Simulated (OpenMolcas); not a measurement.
# Re³⁺ among point charges: CASSCF and CASPT2 levels and susceptibility

Aim: the splitting of the states of Re³⁺ in the field of 6 point charges, its lowest levels with spin-orbit coupling and its magnetic susceptibility.

The numbers are computed with OpenMolcas 26.06 (state-averaged CASSCF and CASPT2, spin-orbit coupling by RASSI with atomic mean-field integrals), except any that are marked as measured or tabulated.

**1. What is computed**

* Species: Re³⁺ (rhenium, Z = 75, 72 electrons)
* Basis: ANO-RCC-VDZP [7s6p4d2f1g], 68 functions
* Scalar Hamiltonian: DKH2, point nucleus
* Inactive shells: 1s 2s 2p 3s 3p 3d 4s 4p 4d 4f 5s 5p
* Active space: 4 electrons in 5 orbitals (5d)
* Some configurations of this space: 5d4
* Orbitals: optimised for each spin and parity, averaged over all roots

The outer shells:

5d4
```
5d [↑ ][↑ ][↑ ][↑ ][  ]
```

The ion sits among 6 point charges of -1.7 e arranged as an octahedron (Oh), 2.11 Å from the ion.

The work runs as a chain of OpenMolcas steps in one folder; each step below is one input file. Labels, J, g values, rates, χT and fits are worked out afterwards by a script from the matrices that RASSI stores. The input lists half of the charges; inversion (Group=XYZ) makes the rest.

**2. Basis and integrals**

File a.inp:

```
&GATEWAY
Coord
1

Re 0.0 0.0 0.0
Basis=ANO-RCC-VDZP
Group=XYZ
NoMove
AngMom=0.0 0.0 0.0
AMFI
XField
3 Angstrom 0
2.110000 0.000000 0.000000 -1.700000
0.000000 2.110000 0.000000 -1.700000
0.000000 0.000000 2.110000 -1.700000
&SEWARD
```

Started as:

```
OMP_NUM_THREADS=1 MOLCAS_MEM=1689 MOLCAS_PROJECT=a pymolcas a.inp > a.log
```

Output:

```text
Basis set label: RE.ANO-RCC...7S6P4D2F1G.

      Electronic valence basis set:
      ------------------
      Associated Effective Charge  75.000000 au
      Associated Actual Charge     75.000000 au
      Nuclear Model: Point charge

      Shell  nPrim  nBasis  Cartesian Spherical Contaminant
         s      24       7        X
         p      21       6        X
         d      15       4                 X
         f      11       2                 X
         g       4       1                 X
                  Relativistic Douglas-Kroll-Hess integrals:
                    - DKH order of Hamiltonian: 2
                    - DKH order of Properties : 0
                  Atomic mean-field integrals
```

**3. Reference wave functions, quintets of even parity, 5 roots**

File a.inp:

```
&RASSCF
FileOrb=start.orb
Symmetry=1
Spin=5
nActEl=4 0 0
Inactive=15 19
Ras2=5 0
CIRoot=5 5 1
SDav=5
CIMx=300
Iter=120 100
PrWF=0.3
OrbListing=Nothing
MaxOrb=0
>>> COPY $Project.JobIph JOB001
```

Started as:

```
OMP_NUM_THREADS=1 MOLCAS_MEM=1689 MOLCAS_PROJECT=a pymolcas a.inp > a.log
```

start.orb holds the contracted functions of the basis, ordered by shell, or the orbitals of the step before.

Output, shortened:

```text
[...]
      Number of active orbitals                  5
[...]
      Spin quantum number                      2.0
[...]
      Active orbitals                            5   0
[...]
      Number of CSFs                             5
      Number of root(s) required                 5
[...]
      Convergence after  9 iterations
[...]
      Natural orbitals and occupation numbers for root  1
      sym 1:   1.000000   1.000000   1.000000   1.000000  -0.000000
      Natural orbitals and occupation numbers for root  2
      sym 1:   1.000000   1.000000   0.000000   1.000000   1.000000
      Natural orbitals and occupation numbers for root  3
      sym 1:  -0.000000   1.000000   1.000000   1.000000   1.000000
::    RASSCF root number  1 Total energy: -16682.49827507
::    RASSCF root number  2 Total energy: -16682.49827507
::    RASSCF root number  3 Total energy: -16682.44768863
::    RASSCF root number  4 Total energy: -16682.44768863
::    RASSCF root number  5 Total energy: -16682.44768863
```

**4. CASSCF: triplets of even parity, 45 roots**

File a.inp:

```
&RASSCF
FileOrb=start.orb
Symmetry=1
Spin=3
nActEl=4 0 0
Inactive=15 19
Ras2=5 0
CIRoot=45 45 1
SDav=45
CIMx=300
Iter=120 100
PrWF=0.3
OrbListing=Nothing
MaxOrb=0
>>> COPY $Project.JobIph JOB002
```

Started as:

```
OMP_NUM_THREADS=1 MOLCAS_MEM=1689 MOLCAS_PROJECT=a pymolcas a.inp > a.log
```

Output, shortened:

```text
[...]
      Number of active orbitals                  5
[...]
      Spin quantum number                      1.0
[...]
      Active orbitals                            5   0
[...]
      Number of CSFs                            45
      Number of root(s) required                45
[...]
      Convergence after  8 iterations
[...]
      Natural orbitals and occupation numbers for root  1
      sym 1:   1.000157   1.924950   0.020752   0.999800   0.054342
      Natural orbitals and occupation numbers for root  2
      sym 1:   0.994230   1.005102   0.050020   1.930802   0.019847
      Natural orbitals and occupation numbers for root  3
      sym 1:   1.930663   1.005359   0.050225   0.993982   0.019771
::    RASSCF root number  1 Total energy: -16682.46662503
::    RASSCF root number  2 Total energy: -16682.46662503
::    RASSCF root number  3 Total energy: -16682.46662503
[...]
::    RASSCF root number 27 Total energy: -16682.35496063
::    RASSCF root number 28 Total energy: -16682.35281438
::    RASSCF root number 29 Total energy: -16682.35281438
::    RASSCF root number 30 Total energy: -16682.34658792
```

**5. CASSCF: singlets of even parity, 50 roots**

File a.inp:

```
&RASSCF
FileOrb=start.orb
Symmetry=1
Spin=1
nActEl=4 0 0
Inactive=15 19
Ras2=5 0
CIRoot=50 50 1
SDav=50
CIMx=300
Iter=120 100
PrWF=0.3
OrbListing=Nothing
MaxOrb=0
>>> COPY $Project.JobIph JOB003
```

Started as:

```
OMP_NUM_THREADS=1 MOLCAS_MEM=1689 MOLCAS_PROJECT=a pymolcas a.inp > a.log
```

Output, shortened:

```text
[...]
      Number of active orbitals                  5
[...]
      Spin quantum number                      0.0
[...]
      Active orbitals                            5   0
[...]
      Number of CSFs                            50
      Number of root(s) required                50
[...]
      Convergence after  7 iterations
[...]
      Natural orbitals and occupation numbers for root  1
      sym 1:   0.999572   1.870478   0.041607   0.091303   0.997040
      Natural orbitals and occupation numbers for root  2
      sym 1:   1.878825   1.016972   0.087119   0.036966   0.980118
      Natural orbitals and occupation numbers for root  3
      sym 1:   0.987100   1.009805   0.036958   0.087180   1.878956
::    RASSCF root number  1 Total energy: -16682.42898932
::    RASSCF root number  2 Total energy: -16682.42898932
::    RASSCF root number  3 Total energy: -16682.42898932
[...]
::    RASSCF root number 27 Total energy: -16682.32074018
::    RASSCF root number 28 Total energy: -16682.31285546
::    RASSCF root number 29 Total energy: -16682.29690692
::    RASSCF root number 30 Total energy: -16682.29690692
```

**6. RASSI: spin-orbit coupling between the states**

File a.inp:

```
&RASSI
NrOfJobIphs=3 5 45 50
1 2 3 4 5
1 2 3 4 5 6 7 8 9 10 11 12 13 14 15 16 17 18 19 20 21 22 23 24 25 26 27
28 29 30 31 32 33 34 35 36 37 38 39 40 41 42 43 44 45
1 2 3 4 5 6 7 8 9 10 11 12 13 14 15 16 17 18 19 20 21 22 23 24 25 26 27
28 29 30 31 32 33 34 35 36 37 38 39 40 41 42 43 44 45 46 47 48 49 50
IphNames
JOB001
JOB002
JOB003
EJob
SpinOrbit
DIPRint=1.0
SOCoupling=1000.0
Subsets=2
Property=9
'ANGMOM' 1 'ANGMOM' 2 'ANGMOM' 3 'MLTPL  1' 1 'MLTPL  1' 2 'MLTPL  1' 3
'AMFI' 1 'AMFI' 2 'AMFI' 3
SOProperty=3
'ANGMOM' 1 'ANGMOM' 2 'ANGMOM' 3
```

Output, shortened:

```text
SPIN-FREE ENERGIES:
  (Shifted by EMIN (a.u.) =     -16682.4982750683)
 SF State       Relative EMIN(au)   Rel lowest level(eV)    D:o, cm**(-1)      L_eff
     1             0.0000000000        0.0000000000              0.0000         2.0
     2             0.0000000000        0.0000000000              0.0000         2.0
     6             0.0316500432        0.8612415495           6946.3816         4.0
     7             0.0316500432        0.8612415495           6946.3816         4.0
     8             0.0316500432        0.8612415495           6946.3816         4.0
     3             0.0505864425        1.3765272259          11102.4408         2.0
     4             0.0505864425        1.3765272259          11102.4408         2.0
     5             0.0505864425        1.3765272259          11102.4408         2.0
    51             0.0692857479        1.8853612483          15206.4640         4.7
    52             0.0692857479        1.8853612483          15206.4640         4.7
[...]
Eigenvalues of complex Hamiltonian:
   -----------------------------------
  (Shifted by EMIN (a.u.) =     -16682.4982750683)
 SO State       Relative EMIN(au)   Rel lowest level(eV)    D:o, cm**(-1)     J-value
     1            -0.0351916770        0.0000000000              0.0000         1.5
     2            -0.0213910299        0.3755347388           3028.8919         1.9
     3            -0.0213910299        0.3755347388           3028.8919         1.8
     4            -0.0213910299        0.3755347387           3028.8919         1.7
     5            -0.0124484166        0.6188756431           4991.5687         2.2
     6            -0.0124484166        0.6188756431           4991.5687         1.9
     7            -0.0091522808        0.7085680672           5714.9869         2.2
     8            -0.0091522808        0.7085680672           5714.9869         2.3
     9            -0.0091522808        0.7085680673           5714.9869         2.3
    10            -0.0051020952        0.8187792329           6603.8999         2.4
    11             0.0186016118        1.4637899602          11806.2622         2.5
[...]
```

These steps: 22 s of run time, 1 thread of Arm Neoverse V2, shared host.

Spin-free states, with their symmetry labels:

```csv
state,degeneracy,E (cm-1),free-ion L (%)
5E,2,0,D (100)
3T1,3,6946,H (44)
5T2,3,11102,D (100)
1T2,3,15206,G (52)
1E,2,16164,I (68)
3E,2,16193,H (89)
3T1,3,16624,H (45)
3T2,3,17310,F (54)
3A1,1,19006,G (100)
3A2,1,19088,F (100)
1A1,1,21274,G (41)
3E,2,22189,G (56)
1A2,1,24229,I (94)
1T2,3,24301,I (61)
3T1,3,25544,H (48)
1T1,3,25963,G (46)
3T2,3,27361,H (40)
3T1,3,28554,F (40)
1E,2,28656,D (55)
3T2,3,31454,D (46)
3E,2,31925,D (57)
3T2,3,33291,G (50)
1T2,3,35061,I (87)
3T1,3,35949,P (47)
```

With spin-orbit coupling:

```tsv
E (cm-1)	Degeneracy	Label	2S+1
0.0	1	A1	5
3029	3	T1	5
4992	2	E	5
5715	3	T2	5
6604	1	A2	5
11806	1	A1	3
11929	3	T2	3
12950	3	T1	3
13099	2	E	3
14956	1	A1	5
15653	3	T1	5
15938	3	T2	5
16349	2	E	3
16452	3	T1	5
16835	3	T2	3
20520	3	T2	3
21405	3	T1	3
21875	2	E	1
22977	3	T2	3
23153	3	T1	3
23471	1	A1	3
24833	3	T1	3
24883	3	T2	3
25318	2	E	3
```

The table of states holds 24 of 43 computed; the rest, higher up, is left out.

Powder χT (cm³ K/mol): 0.00 at 2 K, 0.00 at 5 K, 0.01 at 10 K, 0.01 at 20 K, 0.03 at 50 K, 0.06 at 100 K, 0.09 at 150 K, 0.11 at 200 K, 0.14 at 250 K, 0.17 at 300 K.

A ligand-field fit to the states below 45000 cm-1 gives 10Dq = 11608 cm-1, B = 764 cm-1 and C = 3119 cm-1 (C/B = 4.08), with a deviation of 215 cm-1.

**7. CASPT2: IPEA 0.25, imaginary shift 0.1 (closed shells correlated: 5s 5p)**

File a.inp:

```
>>> COPY JOB001 $Project.JobIph
&CASPT2
Multistate=5 1 2 3 4 5
NoMult
Frozen=14 16
IPEA=0.25
Imaginary=0.1
MaxIter=60
WThr=0.0 0.3 0.05
PrWF=0.5
NoMix
>>> COPY JOB002 $Project.JobIph
&CASPT2
Multistate=45 1 2 3 4 5 6 7 8 9 10 11 12 13 14 15 16 17 18 19 20 21 22
23 24 25 26 27 28 29 30 31 32 33 34 35 36 37 38 39 40 41 42 43 44 45
NoMult
Frozen=14 16
IPEA=0.25
Imaginary=0.1
MaxIter=60
WThr=0.0 0.3 0.05
PrWF=0.5
NoMix
>>> COPY JOB003 $Project.JobIph
&CASPT2
Multistate=50 1 2 3 4 5 6 7 8 9 10 11 12 13 14 15 16 17 18 19 20 21 22
23 24 25 26 27 28 29 30 31 32 33 34 35 36 37 38 39 40 41 42 43 44 45 46
47 48 49 50
NoMult
Frozen=14 16
IPEA=0.25
Imaginary=0.1
MaxIter=60
WThr=0.0 0.3 0.05
PrWF=0.5
NoMix
```

Started as:

```
OMP_NUM_THREADS=1 MOLCAS_MEM=1689 MOLCAS_PROJECT=a pymolcas a.inp > a.log
```

Output, shortened:

```text
[...]
      Active orbitals                            5   0
[...]
      E2 (Variational):          -0.1941186250
      Total energy:          -16682.6923936933
[...]
::    CASPT2 Root  1     Total energy: -16682.69239369
::    CASPT2 Root  2     Total energy: -16682.69241271
[...]
::    CASPT2 Root 27     Total energy: -16682.53456943
::    CASPT2 Root 28     Total energy: -16682.52336522
::    CASPT2 Root 29     Total energy: -16682.51172105
::    CASPT2 Root 30     Total energy: -16682.51129931
```

Time for this run: 9.4 s (1 thread of Arm Neoverse V2, shared host).

SS-CASPT2: lowest energy less the reference's lowest, -0.1941 hartree; reference weights 0.940 to 0.967.

States without spin-orbit coupling:

| state | degeneracy | E (cm-1) | free-ion L (%) |
| --- | --- | --- | --- |
| 5E | 2 | 0 | D (100) |
| 3T1 | 3 | 5768 | H (44) |
| 5T2 | 3 | 11399 | D (100) |
| 1T2 | 3 | 13549 | G (52) |
| 1E | 2 | 14446 | I (68) |
| 3T1 | 3 | 14978 | H (45) |
| 3E | 2 | 15461 | H (89) |
| 3T2 | 3 | 15658 | F (54) |
| 3A2 | 1 | 16980 | F (100) |
| 3A1 | 1 | 17516 | G (100) |
| 1A1 | 1 | 18773 | G (41) |
| 3E | 2 | 20152 | G (56) |
| 1T2 | 3 | 22841 | I (61) |
| 1A2 | 1 | 23204 | I (94) |
| 1T1 | 3 | 24296 | G (46) |
| 1E | 2 | 24382 | D (55) |
| 3T1 | 3 | 24437 | H (48) |
| 3T2 | 3 | 26265 | H (40) |
| 3T1 | 3 | 27458 | F (40) |
| 3T2 | 3 | 29094 | D (46) |
| 3E | 2 | 30071 | D (57) |
| 3T2 | 3 | 31611 | G (50) |
| 3T1 | 3 | 33393 | P (47) |
| 1T2 | 3 | 34501 | I (87) |

With spin-orbit coupling:

| E (cm-1) | Degeneracy | Label | 2S+1 |
| --- | --- | --- | --- |
| 0 | 1 | A1 | 5 |
| 3350 | 3 | T1 | 5 |
| 5450 | 2 | E | 5 |
| 6200 | 3 | T2 | 5 |
| 7150 | 1 | A2 | 5 |
| 11340 | 3 | T2 | 3 |
| 11600 | 1 | A1 | 3 |
| 12480 | 2 | E | 3 |
| 12670 | 3 | T1 | 3 |
| 15090 | 1 | A1 | 5 |
| 15800 | 3 | T1 | 5 |
| 16270 | 2 | E | 3 |
| 16290 | 3 | T2 | 5 |
| 16740 | 3 | T2 | 5 |
| 16790 | 3 | T1 | 5 |
| 20290 | 3 | T2 | 3 |
| 21200 | 3 | T1 | 3 |
| 21430 | 2 | E | 1 |
| 22320 | 3 | T2 | 3 |
| 22580 | 3 | T1 | 3 |
| 23120 | 1 | A1 | 3 |
| 24020 | 3 | T1 | 3 |
| 24040 | 3 | T2 | 3 |
| 24220 | 2 | E | 3 |

Powder χT (cm³ K/mol): 0.00 at 2 K, 0.00 at 5 K, 0.01 at 10 K, 0.01 at 20 K, 0.03 at 50 K, 0.05 at 100 K, 0.08 at 150 K, 0.10 at 200 K, 0.13 at 250 K, 0.15 at 300 K.

A ligand-field fit to the states below 45000 cm-1 gives 10Dq = 11885 cm-1, B = 597 cm-1 and C = 3004 cm-1 (C/B = 5.03), with a deviation of 523 cm-1.

**8. The methods side by side**

A. CASSCF
B. SS-CASPT2, IPEA 0.25, imaginary shift 0.1 (closed shells correlated: 5s 5p)

```
method  ground state  first state of that spin (cm-1)  first gap with spin-orbit (cm-1)  χT at 300 K
     A            5E                        5T2 11100                            3028.9         0.17
     B            5E                        5T2 11400                            3352.4         0.15
```

**9. Outcome**

| quantity | value |
| --- | --- |
| method | SS-CASPT2, IPEA 0.25, imaginary shift 0.1 (closed shells correlated: 5s 5p) |
| spin-free ground state | 5E, 2-fold in its orbital part |
| first state of the same spin within the active space | 5T2 at 11400 cm⁻¹ |
| lowest level | 1-fold A1 |
| next level | 3352.4 cm⁻¹ |
| χT at 300 K | 0.15 cm³ K/mol |
| effective moment at 300 K | 1.10 μB |

Cost by method:

| method | time of its own steps | time with the reference |
| --- | --- | --- |
| A. CASSCF | 22 s | 22 s |
| B. SS-CASPT2, IPEA 0.25, imaginary shift 0.1, +5s 5p | 9.4 s | 31 s |

Times are of one thread on a shared host.

**Reading.** The spin-free ground state (5E) comes to 100 % from free-ion D terms and keeps the highest spin of the shell. χT at 300 K is 0.15, against 3.01 cm³ K/mol for the spin alone, so spin-orbit coupling lowers it. An active space of the d shell alone favours high spin; real ions in strong fields can be low spin. A ligand-field fit to the states below 45000 cm-1 gives 10Dq = 11885 cm-1, B = 597 cm-1 and C = 3004 cm-1 (C/B = 5.03), with a deviation of 523 cm-1. CASPT2 does not keep the components of a term degenerate, and the means are used. An orbital doublet at a regular site is open to a Jahn-Teller distortion, which this geometry leaves out. The field of point charges can differ much from that of real complexes. With metal d orbitals alone active, the gaps between spin states are rough; where two lie within a few thousand cm-1, their order is open. Point charges carry no covalency, so the field is a model and not that of real ligands.
